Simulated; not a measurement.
## HfTaN2 under changes of volume

One of the cells (11.189 Å³/atom); the others are scaled copies at fixed shape and fractional positions:

```xyz
4
Lattice="1.5863 0.9159 5.1344 -1.5863 0.9159 5.1344 0.0000 -1.8317 5.1344" Properties=species:S:1:pos:R:3 pbc="T T T"
Ta    0.0000    0.0000    7.7016
Hf    0.0000    0.0000    0.0000
N     0.0000    0.0000   11.5478
N     0.0000    0.0000    3.8554
```

The cell comes from a database or a generator and needn't be the stable form of this composition.

| Quantity | Value |
| --- | --- |
| Program | unnamed code |
| Functional | LDA |
| Potentials or basis | built-in PAW |
| Cutoff | 420 eV (not typed: the program's choice for these potentials) |
| k mesh | 10 × 10 × 10 |
| Occupations | fermi-dirac, width 0.05 eV |
| Spin | no spin polarisation |

```csv
volume (Å³/atom),energy over the lowest point (meV/atom),pressure (GPa),largest force (eV/Å)
10.518,?,?,?
10.742,0.00,-1.9,0.302
10.965,7.24,-8.3,0.279
11.189,23.06,-14.1,0.256
11.413,46.52,-19.3,0.234
11.637,76.85,-24.0,0.213
11.861,113.29,-28.1,0.192
```

Problem. What does the run at 10.518 Å³/atom give?

Solution. Energy over the lowest point 2.36 meV/atom; pressure 5.4 GPa; largest force 0.326 eV/Å.

Worked out: A Birch-Murnaghan fit of order 3 (a polynomial in V^(-2/3)) to the other rows has its minimum at 10.68 Å³/atom, just outside them, with B0 = V·E''(V) = 336 GPa and B' = 4.3 at fixed shape and positions, which overstates the stiffness. It gives 2.27 meV/atom at 10.518 Å³/atom, against the run's 2.36, and -dE/dV = 5.3 GPa, against 5.4.

Energies are extrapolated to zero smearing.

Caveats: the PAW data sets come from PBE, with cores solved anew for the run's functional, which leaves a small shift of forces and pressure.

Timing: 7 timed runs behind this (LDA single point; inputs of 4 atoms) took 4.1 to 6.6 s of wall time each (median 5.6 s), on 2 threads of Intel Xeon Platinum 8259CL (Skylake/Cascade Lake). Launch command: `dft run input.yaml --threads 2 --pin off --max-ram 5632MiB --backend cpu --events-out ev --progress --plain --runs-dir out`. The hosts were shared, and the program was a development build.
